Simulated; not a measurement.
Program: an electronic-structure code.

Input file:

```yaml
accuracy: low
crystal:
  lattice:
    - [5.79968, 0.0, 0.0]
    - [-2.89984, 5.02267, 0.0]
    - [0.0, 0.0, 16.256295]
  atoms:
    - { symbol: W, position: [0.0, 0.0, 0.0615146] }
    - { symbol: C, position: [0.30536999, 0.13553901, 0.14447402] }
    - { symbol: W, position: [-0.02698648, -0.02962246, 0.23779659] }
    - { symbol: C, position: [0.32763617, 0.16395373, 0.31127376] }
    - { symbol: W, position: [0.0, 0.5, 0.0615146] }
    - { symbol: C, position: [0.34322999, 0.66461739, 0.13779851] }
    - { symbol: W, position: [0.00507594, 0.49284408, 0.24061244] }
    - { symbol: C, position: [0.33275577, 0.66231836, 0.31198461] }
    - { symbol: W, position: [0.5, 0.0, 0.0615146] }
    - { symbol: C, position: [0.82342942, 0.14760623, 0.1424353] }
    - { symbol: W, position: [0.48173266, -0.00968558, 0.23481901] }
    - { symbol: C, position: [0.82074312, 0.16535691, 0.30284668] }
    - { symbol: W, position: [0.5, 0.5, 0.0615146] }
    - { symbol: C, position: [0.82284704, 0.66201099, 0.14603138] }
    - { symbol: W, position: [0.50440783, 0.50301474, 0.23883403] }
    - { symbol: C, position: [0.82773535, 0.65752908, 0.30959251] }
    - { symbol: Au, position: [0.2768806, 0.87879314, 0.41121734] }
basis:
  ecutwfc: 420.0
kpoints:
  mp_grid: { grid: [3, 3, 1] }
hamiltonian:
  xc: pbe
  pseudopotentials: { kind: paw, paw: { folder: soft_1 } }
scf:
  occupations: { method: fermi_dirac, width: 0.05 }
  lower_state_search: "off"
  max_iter: 82
md:
  timestep: 1000.0
  n_steps: 25
  ensemble: nvt_langevin
  temperature: 1800.0
  initial_velocities: maxwell_boltzmann
  seed: 462811
  friction: 0.02
  constraints: [{ sites: [0, 4, 8, 12] }]
```

Launched with:

```bash
$ dft run input.yaml --threads 2 --pin off --max-ram 5120MiB --backend cpu --events-out ev --progress --plain --runs-dir out
```

Q: Is this a sound run?

A: The time step is many times too long. The program accepted the input, but its numbers aren't properties of this system. The run was cut off at its time limit.

```
md step     0: t =     0.00 fs  T =  1800.0 K  F+E_penalty+E_count = -98229.85868635 eV  E_kin = 3.024684 eV  (15 SCF iters)
md step     1: t =  1000.00 fs  T = 10911455449.2 K  F+E_penalty+E_count = -98088.56393599 eV  E_kin = 18335391.356326 eV  (18 SCF iters)
```

The PBE dynamics run behind this (17 atoms in its input) was stopped at its time limit after 4.2 min of wall time on 2 threads of Arm Neoverse V1, with a peak memory of 0.87 GiB. The host was shared, and the program was a development build.
